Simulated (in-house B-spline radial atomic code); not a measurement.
# U⁴⁺: excited configurations

Aim: the energies of several excited configurations of U⁴⁺ above a reference configuration, each from its own self-consistent run.

Program: in-house B-spline radial atomic code version 1. Level of theory: Dirac-Hartree-Fock, average of configuration, Fermi nucleus, basis-set limit. These are calculated values, not measurements, unless marked.

### 1 What is computed

```
element       : uranium (Z = 92)
charge        : +4
electrons     : 88
configuration : [Rn] 5f2
Hamiltonian   : Dirac-Coulomb
nucleus       : Fermi, rms radius 5.857 fm
```

Outer shells as boxes (Hund's rule):

[Rn] 5f2
```
[Rn] core
5f [↑ ][↑ ][  ][  ][  ][  ][  ]
```

The boxes draw the filling by Hund's rule, which heavy ions in jj coupling don't follow; these runs average over all states of the configuration.

Input settings:

```ini
Z = 92
electrons = 88.0
configuration = [Rn] 5f2
hamiltonian = dirac
method = hf
spin_polarised = False
nucleus = fermi
rms_radius = 5.8571
mass_number = 238
atomic_mass = 238.050786936
speed_of_light = 137.035999084
```

The reference is known from an earlier run: -28049.884650 hartree in all. Up to eight levels, counted from the top:

```csv
orbital,occupation,energy (eV),<r> (bohr)
5p3/2,4,-258.51,0.7731
5d3/2,4,-156.21,0.8664
5d5/2,6,-147.74,0.8935
6s1/2,2,-94.291,1.467
6p1/2,2,-71.816,1.602
6p3/2,4,-61.132,1.788
5f5/2,0.857143,-46.506,1.299
5f7/2,1.14286,-45.670,1.323
```

### 2 Configuration [Rn] 5f1 8g1

Settings: those of step 1 with these lines changed.

```diff
@@ -2,3 +2,3 @@
 electrons = 88.0
-configuration = [Rn] 5f2
+configuration = [Rn] 5f1 8g1
 hamiltonian = dirac
```

Main fields of the result record, rounded:

```text
{
  "status": "converged",
  "iterations": 9,
  "energy [hartree]": {"total": -28048.4488493, "kinetic": 34278.4961715, "nuclear": -72156.1377539, "coulomb": 10292.8861458, "exact_exchange": -463.693412805},
  "breit [hartree]": {"gaunt": 42.02953, "retardation": -4.431939, "frequency_dependence": -1.004314},
  "qed [hartree]": {"self_energy": 33.87897, "uehling": -8.439837, "wichmann_kroll": 0.449604},
  "total_with_corrections [hartree]": -27985.9300325,
  "orbitals [hartree, bohr; first row names the columns]": [
    ["name", "occ", "eps", "<r>"],
    ["1s1/2", 2.0, -4281.0609, 0.013658],
    ["2s1/2", 2.0, -808.1309, 0.05653],
    ["2p1/2", 2.0, -778.36412, 0.045834],
    ["2p3/2", 4.0, -637.56588, 0.056022],
    ["3s1/2", 2.0, -208.62228, 0.14705],
    ["3p1/2", 2.0, -195.11635, 0.13828],
    ["3p3/2", 4.0, -162.34055, 0.15654],
    ["3d3/2", 4.0, -141.03228, 0.13521],
    ["3d5/2", 6.0, -134.43369, 0.14061],
    ["4s1/2", 2.0, -56.333687, 0.3198],
    ["4p1/2", 2.0, -50.204894, 0.31836],
    ["4p3/2", 4.0, -41.550334, 0.35338],
    ["4d3/2", 4.0, -31.740342, 0.35051],
    ["4d5/2", 6.0, -30.137107, 0.36121],
    ["5s1/2", 2.0, -14.585887, 0.67054],
    ["5p1/2", 2.0, -12.108712, 0.69748],
    ["5p3/2", 4.0, -10.060729, 0.77109],
    ["4f5/2", 6.0, -17.208396, 0.35131],
    ["4f7/2", 8.0, -16.796288, 0.35661],
    ["5d3/2", 4.0, -6.2802945, 0.86169],
    ["5d5/2", 6.0, -5.9660361, 0.88816],
    ["6s1/2", 2.0, -3.9352911, 1.4411],
    ["6p1/2", 2.0, -3.0820257, 1.5627],
    ["6p3/2", 4.0, -2.6621018, 1.7324],
    ["5f5/2", 0.42857, -2.2148348, 1.2402],
    ["5f7/2", 0.57143, -2.1811578, 1.26],
    ["8g7/2", 0.44444, -0.19861213, 16.776],
    ["8g9/2", 0.55556, -0.19871982, 16.765]
  ],
  "sum_r [bohr^k]": {"-1": 784.4548, "1": 59.81224, "2": 363.162},
  "energy_minus_base [hartree]": 1.43580031,
  "energy_minus_base_with_corrections [hartree]": 1.44121393
}
```

Wall time 2.4 s (1 thread, shared host).

energy_minus_base is the energy less that of the reference run.

Radial density 4πr²n(r) and radial functions P(r) = rR(r):

```csv
r (bohr),4πr²n,5f7/2,8g9/2
0.00238,64.60,0.0000,0.0000
0.00406,104.9,0.0000,0.0000
0.00691,138.1,0.0000,0.0000
0.0118,137.0,0.0002,0.0000
0.0200,126.2,0.0014,0.0000
0.0341,168.5,0.0083,0.0000
0.0581,158.0,0.0422,0.0000
0.0989,163.0,0.1602,0.0001
0.168,126.7,0.3868,0.0005
0.287,124.7,0.4308,0.0021
0.488,52.49,-0.1577,0.0070
0.831,29.89,-0.8876,0.0205
1.42,10.48,-0.8099,0.0590
2.41,1.783,-0.2821,0.1506
4.10,0.02488,-0.0257,0.1197
6.99,0.03789,-0.0002,-0.1946
11.9,0.05034,0.0000,0.2242
20.3,0.09827,0.0000,-0.3134
34.5,6.393e-05,0.0000,-0.0080
58.7,2.020e-14,0.0000,0.0000
```

Clear maxima of the radial density (full grid of the record): 0.0090, 0.044, 0.13, 0.29, 7.0, 12, 20 bohr.

X-ray form factor of the spherical density:

```csv
sinθ/λ (1/Å),f (electrons)
0,88.000
0.1,83.992
0.2,76.683
0.3,68.523
0.4,61.374
0.6,50.338
0.8,41.921
1,35.438
1.4,26.167
1.8,19.886
2.5,14.342
4,8.824
6,5.133
```

### 3 Run with [Rn] 5f1 7d1

Settings: those of step 2 with these lines changed.

```diff
@@ -2,3 +2,3 @@
 electrons = 88.0
-configuration = [Rn] 5f1 8g1
+configuration = [Rn] 5f1 7d1
 hamiltonian = dirac
```

Results of the run:

```text
{
  "status": "converged",
  "iterations": 9,
  "energy [hartree]": {"total": -28048.977206, "kinetic": 34278.9956532, "nuclear": -72171.3489994, "coulomb": 10307.1004577, "exact_exchange": -463.724317621},
  "breit [hartree]": {"gaunt": 42.02959, "retardation": -4.431957, "frequency_dependence": -1.004302},
  "qed [hartree]": {"self_energy": 33.87887, "uehling": -8.439815, "wichmann_kroll": 0.4496028},
  "total_with_corrections [hartree]": -27986.4584201,
  "orbitals [hartree, bohr; first row names the columns]": [
    ["name", "occ", "eps", "<r>"],
    ["1s1/2", 2.0, -4280.8951, 0.013658],
    ["2s1/2", 2.0, -807.96475, 0.05653],
    ["2p1/2", 2.0, -778.19799, 0.045834],
    ["2p3/2", 4.0, -637.39976, 0.056022],
    ["3s1/2", 2.0, -208.45688, 0.14705],
    ["3p1/2", 2.0, -194.95091, 0.13828],
    ["3p3/2", 4.0, -162.17524, 0.15654],
    ["3d3/2", 4.0, -140.86687, 0.13521],
    ["3d5/2", 6.0, -134.26831, 0.14061],
    ["4s1/2", 2.0, -56.169177, 0.3198],
    ["4p1/2", 2.0, -50.040436, 0.31836],
    ["4p3/2", 4.0, -41.385997, 0.35339],
    ["4d3/2", 4.0, -31.576173, 0.35051],
    ["4d5/2", 6.0, -29.972978, 0.36121],
    ["5s1/2", 2.0, -14.423457, 0.67058],
    ["5p1/2", 2.0, -11.946621, 0.69753],
    ["5p3/2", 4.0, -9.8990002, 0.77116],
    ["4f5/2", 6.0, -17.044115, 0.35133],
    ["4f7/2", 8.0, -16.632026, 0.35662],
    ["5d3/2", 4.0, -6.1193121, 0.86184],
    ["5d5/2", 6.0, -5.8052072, 0.88834],
    ["6s1/2", 2.0, -3.7792482, 1.4429],
    ["6p1/2", 2.0, -2.9283505, 1.5651],
    ["6p3/2", 4.0, -2.5104516, 1.7357],
    ["5f5/2", 0.42857, -2.0560676, 1.2435],
    ["5f7/2", 0.57143, -2.022558, 1.2635],
    ["7d3/2", 0.4, -0.73416416, 4.6974],
    ["7d5/2", 0.6, -0.72267529, 4.7819]
  ],
  "sum_r [bohr^k]": {"-1": 784.6201, "1": 47.81783, "2": 68.83671},
  "energy_minus_base [hartree]": 0.907443595,
  "energy_minus_base_with_corrections [hartree]": 0.912826318
}
```

Run time: 2.1 s. Hardware: 1 thread, shared host.

### 4 Configuration [Rn] 5f1 10f1

Settings: those of step 3 with these lines changed.

```diff
@@ -2,3 +2,3 @@
 electrons = 88.0
-configuration = [Rn] 5f1 7d1
+configuration = [Rn] 5f1 10f1
 hamiltonian = dirac
```

Results of the run:

```text
{
  "status": "converged",
  "iterations": 12,
  "energy [hartree]": {"total": -28048.435522, "kinetic": 34278.4774911, "nuclear": -72155.2611302, "coulomb": 10292.0437094, "exact_exchange": -463.695592272},
  "breit [hartree]": {"gaunt": 42.0295, "retardation": -4.431935, "frequency_dependence": -1.004312},
  "qed [hartree]": {"self_energy": 33.87896, "uehling": -8.439835, "wichmann_kroll": 0.4496039},
  "total_with_corrections [hartree]": -27985.916744,
  "orbitals [hartree, bohr; first row names the columns]": [
    ["name", "occ", "eps", "<r>"],
    ["1s1/2", 2.0, -4281.0704, 0.013658],
    ["2s1/2", 2.0, -808.14024, 0.05653],
    ["2p1/2", 2.0, -778.3735, 0.045834],
    ["2p3/2", 4.0, -637.57523, 0.056022],
    ["3s1/2", 2.0, -208.63151, 0.14705],
    ["3p1/2", 2.0, -195.12559, 0.13828],
    ["3p3/2", 4.0, -162.3498, 0.15654],
    ["3d3/2", 4.0, -141.04153, 0.13521],
    ["3d5/2", 6.0, -134.44294, 0.14061],
    ["4s1/2", 2.0, -56.343084, 0.3198],
    ["4p1/2", 2.0, -50.214294, 0.31836],
    ["4p3/2", 4.0, -41.559774, 0.35338],
    ["4d3/2", 4.0, -31.749785, 0.35051],
    ["4d5/2", 6.0, -30.146562, 0.36121],
    ["5s1/2", 2.0, -14.595704, 0.67055],
    ["5p1/2", 2.0, -12.118597, 0.6975],
    ["5p3/2", 4.0, -10.070747, 0.77111],
    ["4f5/2", 6.0, -17.217857, 0.35132],
    ["4f7/2", 8.0, -16.805756, 0.35661],
    ["5d3/2", 4.0, -6.2905145, 0.86173],
    ["5d5/2", 6.0, -5.9762991, 0.8882],
    ["6s1/2", 2.0, -3.9462035, 1.4412],
    ["6p1/2", 2.0, -3.0930574, 1.5629],
    ["6p3/2", 4.0, -2.6732586, 1.7326],
    ["5f5/2", 0.42857, -2.2244324, 1.2517],
    ["5f7/2", 0.57143, -2.1906944, 1.272],
    ["10f5/2", 0.42857, -0.18752698, 19.052],
    ["10f7/2", 0.57143, -0.18722183, 19.092]
  ],
  "sum_r [bohr^k]": {"-1": 784.4452, "1": 62.13056, "2": 452.6005},
  "energy_minus_base [hartree]": 1.44912765,
  "energy_minus_base_with_corrections [hartree]": 1.45450241
}
```

It took 4.5 s on 1 thread, shared host.

### 5 Configuration [Xe] 4f13 5d10 5f2 5g1 6s2 6p6

Settings: those of step 4 with these lines changed.

```diff
@@ -2,3 +2,3 @@
 electrons = 88.0
-configuration = [Rn] 5f1 10f1
+configuration = [Xe] 4f13 5d10 5f2 5g1 6s2 6p6
 hamiltonian = dirac
```

Results of the run:

```text
{
  "status": "converged",
  "iterations": 9,
  "energy [hartree]": {"total": -28034.5071747, "kinetic": 34267.185762, "nuclear": -72081.084182, "coulomb": 10239.7834829, "exact_exchange": -460.392237537},
  "breit [hartree]": {"gaunt": 42.03711, "retardation": -4.434074, "frequency_dependence": -1.005059},
  "qed [hartree]": {"self_energy": 33.88519, "uehling": -8.440919, "wichmann_kroll": 0.4496618},
  "total_with_corrections [hartree]": -27971.9784543,
  "orbitals [hartree, bohr; first row names the columns]": [
    ["name", "occ", "eps", "<r>"],
    ["1s1/2", 2.0, -4281.9017, 0.013658],
    ["2s1/2", 2.0, -809.04092, 0.056532],
    ["2p1/2", 2.0, -779.25825, 0.045836],
    ["2p3/2", 4.0, -638.47613, 0.056025],
    ["3s1/2", 2.0, -209.59926, 0.14703],
    ["3p1/2", 2.0, -196.08813, 0.13827],
    ["3p3/2", 4.0, -163.30839, 0.15651],
    ["3d3/2", 4.0, -141.99369, 0.13518],
    ["3d5/2", 6.0, -135.39654, 0.14057],
    ["4s1/2", 2.0, -57.090595, 0.31899],
    ["4p1/2", 2.0, -50.954263, 0.31743],
    ["4p3/2", 4.0, -42.2339, 0.35207],
    ["4d3/2", 4.0, -32.407358, 0.34873],
    ["4d5/2", 6.0, -30.786512, 0.35926],
    ["5s1/2", 2.0, -14.83969, 0.66427],
    ["5p1/2", 2.0, -12.339482, 0.6899],
    ["5p3/2", 4.0, -10.229958, 0.76197],
    ["4f5/2", 5.5714, -17.944276, 0.34761],
    ["4f7/2", 7.4286, -17.52516, 0.35273],
    ["5d3/2", 4.0, -6.4029923, 0.84722],
    ["5d5/2", 6.0, -6.0743407, 0.87298],
    ["5f5/2", 0.85714, -2.2057665, 1.192],
    ["5f7/2", 1.1429, -2.167253, 1.2112],
    ["5g7/2", 0.44444, -0.50543377, 5.3425],
    ["5g9/2", 0.55556, -0.50568656, 5.336],
    ["6s1/2", 2.0, -3.8796248, 1.4231],
    ["6p1/2", 2.0, -3.0125364, 1.5417],
    ["6p3/2", 4.0, -2.5794355, 1.7106]
  ],
  "sum_r [bohr^k]": {"-1": 783.639, "1": 48.72523, "2": 75.39654},
  "energy_minus_base [hartree]": 15.3774749,
  "energy_minus_base_with_corrections [hartree]": 15.3927922
}
```

It took 2.2 s on 1 thread, shared host.

### 6 [Xe] 4f14 5d10 5f2 6s2 6p5 7p1

Settings: those of step 5 with these lines changed.

```diff
@@ -2,3 +2,3 @@
 electrons = 88.0
-configuration = [Xe] 4f13 5d10 5f2 5g1 6s2 6p6
+configuration = [Xe] 4f14 5d10 5f2 6s2 6p5 7p1
 hamiltonian = dirac
```

Results of the run:

```text
{
  "status": "converged",
  "iterations": 10,
  "energy [hartree]": {"total": -28048.5454379, "kinetic": 34277.7828458, "nuclear": -72184.7246257, "coulomb": 10321.6884867, "exact_exchange": -463.292144754},
  "breit [hartree]": {"gaunt": 42.02162, "retardation": -4.430797, "frequency_dependence": -1.003979},
  "qed [hartree]": {"self_energy": 33.87758, "uehling": -8.439659, "wichmann_kroll": 0.4495933},
  "total_with_corrections [hartree]": -27986.0342784,
  "orbitals [hartree, bohr; first row names the columns]": [
    ["name", "occ", "eps", "<r>"],
    ["1s1/2", 2.0, -4280.7434, 0.013658],
    ["2s1/2", 2.0, -807.79297, 0.056529],
    ["2p1/2", 2.0, -778.02989, 0.045833],
    ["2p3/2", 4.0, -637.2276, 0.056021],
    ["3s1/2", 2.0, -208.26601, 0.14705],
    ["3p1/2", 2.0, -194.76088, 0.13828],
    ["3p3/2", 4.0, -161.98422, 0.15654],
    ["3d3/2", 4.0, -140.67904, 0.13521],
    ["3d5/2", 6.0, -134.07978, 0.14061],
    ["4s1/2", 2.0, -55.979212, 0.31982],
    ["4p1/2", 2.0, -49.850235, 0.31839],
    ["4p3/2", 4.0, -41.19684, 0.35342],
    ["4d3/2", 4.0, -31.388613, 0.35053],
    ["4d5/2", 6.0, -29.785527, 0.36123],
    ["5s1/2", 2.0, -14.237579, 0.67136],
    ["5p1/2", 2.0, -11.76477, 0.69929],
    ["5p3/2", 4.0, -9.7242638, 0.77391],
    ["4f5/2", 6.0, -16.858532, 0.35134],
    ["4f7/2", 8.0, -16.446507, 0.35664],
    ["5d3/2", 4.0, -5.9641002, 0.86466],
    ["5d5/2", 6.0, -5.6529881, 0.89174],
    ["5f5/2", 0.85714, -1.9170498, 1.2681],
    ["5f7/2", 1.1429, -1.885845, 1.2891],
    ["6s1/2", 2.0, -3.6241757, 1.4504],
    ["6p1/2", 1.6667, -2.8177548, 1.5773],
    ["6p3/2", 3.3333, -2.4147461, 1.7521],
    ["7p1/2", 0.33333, -1.0664699, 3.4931],
    ["7p3/2", 0.66667, -0.98948629, 3.7765]
  ],
  "sum_r [bohr^k]": {"-1": 784.7655, "1": 46.51643, "2": 58.06727},
  "energy_minus_base [hartree]": 1.33921171,
  "energy_minus_base_with_corrections [hartree]": 1.33696806
}
```

Run time: 2.2 s. Hardware: 1 thread, shared host.

### 7 [Rn] 5f1 6g1

Settings: those of step 6 with these lines changed.

```diff
@@ -2,3 +2,3 @@
 electrons = 88.0
-configuration = [Xe] 4f14 5d10 5f2 6s2 6p5 7p1
+configuration = [Rn] 5f1 6g1
 hamiltonian = dirac
```

Results of the run:

```text
{
  "status": "converged",
  "iterations": 9,
  "energy [hartree]": {"total": -28048.6029185, "kinetic": 34278.6490859, "nuclear": -72161.9537047, "coulomb": 10298.3952976, "exact_exchange": -463.69359729},
  "breit [hartree]": {"gaunt": 42.02952, "retardation": -4.431937, "frequency_dependence": -1.004313},
  "qed [hartree]": {"self_energy": 33.87897, "uehling": -8.439837, "wichmann_kroll": 0.449604},
  "total_with_corrections [hartree]": -27986.084114,
  "orbitals [hartree, bohr; first row names the columns]": [
    ["name", "occ", "eps", "<r>"],
    ["1s1/2", 2.0, -4280.9977, 0.013658],
    ["2s1/2", 2.0, -808.06764, 0.05653],
    ["2p1/2", 2.0, -778.30087, 0.045834],
    ["2p3/2", 4.0, -637.50263, 0.056022],
    ["3s1/2", 2.0, -208.559, 0.14705],
    ["3p1/2", 2.0, -195.05308, 0.13828],
    ["3p3/2", 4.0, -162.27727, 0.15654],
    ["3d3/2", 4.0, -140.969, 0.13521],
    ["3d5/2", 6.0, -134.37041, 0.14061],
    ["4s1/2", 2.0, -56.270378, 0.3198],
    ["4p1/2", 2.0, -50.141587, 0.31836],
    ["4p3/2", 4.0, -41.48702, 0.35338],
    ["4d3/2", 4.0, -31.677033, 0.35051],
    ["4d5/2", 6.0, -30.073796, 0.36121],
    ["5s1/2", 2.0, -14.522506, 0.67054],
    ["5p1/2", 2.0, -12.045331, 0.69748],
    ["5p3/2", 4.0, -9.9973277, 0.77109],
    ["4f5/2", 6.0, -17.145087, 0.35131],
    ["4f7/2", 8.0, -16.732979, 0.35661],
    ["5d3/2", 4.0, -6.2168871, 0.86169],
    ["5d5/2", 6.0, -5.9026225, 0.88815],
    ["6s1/2", 2.0, -3.8717973, 1.4412],
    ["6p1/2", 2.0, -3.0186269, 1.5629],
    ["6p3/2", 4.0, -2.5988134, 1.7329],
    ["5f5/2", 0.42857, -2.151427, 1.2405],
    ["5f7/2", 0.57143, -2.1177581, 1.2603],
    ["6g7/2", 0.44444, -0.35263054, 8.5318],
    ["6g9/2", 0.55556, -0.35284302, 8.523]
  ],
  "sum_r [bohr^k]": {"-1": 784.518, "1": 51.57168, "2": 126.2843},
  "energy_minus_base [hartree]": 1.28173116,
  "energy_minus_base_with_corrections [hartree]": 1.28713243
}
```

Wall time 2.1 s (1 thread, shared host).

### 8 Energies above the reference

| net move | configuration | energy above the reference (eV) | with Breit, QED, recoil (eV) | largest <r> (bohr) |
| --- | --- | --- | --- | --- |
| 5f → 7d | [Rn] 5f1 7d1 | 24.693 | 24.839 | 4.78 |
| 5f → 6g | [Rn] 5f1 6g1 | 34.878 | 35.025 | 8.53 |
| 6p → 7p | [Xe] 4f14 5d10 5f2 6s2 6p5 7p1 | 36.442 | 36.381 | 3.78 |
| 5f → 8g | [Rn] 5f1 8g1 | 39.070 | 39.217 | 16.8 |
| 5f → 10f | [Rn] 5f1 10f1 | 39.433 | 39.579 | 19.1 |
| 4f → 5g | [Xe] 4f13 5d10 5f2 5g1 6s2 6p6 | 418.44 | 418.86 | 5.34 |

Quantum defects of the promoted electron, δ = n − ζ/√(−2ε) with ζ = 5 and ε its orbital energy in hartree:

| promotion | δ |
| --- | --- |
| 5f → 7d | 2.854 |
| 6p → 7p | 3.491 |
| 5f → 8g | 0.068 |
| 5f → 10f | 1.832 |

**Reading.** The lowest of them is 5f → 7d at 24.693 eV and the highest 4f → 5g at 418.44 eV. Koopmans' estimate of the ionisation threshold is 45.670 eV; 1 configuration exceeds it by over 2 % and could autoionise. Of those tabulated, the defect is largest for 7p (3.49) and least for 8g (0.07): low angular momentum penetrates the core, high angular momentum stays outside it. Two partly filled shells share a symmetry and can mix in the average, which may lower the energy, for: 6p → 7p; 5f → 10f; 4f → 5g. These are averages over configurations, without correlation, not spectroscopic levels.
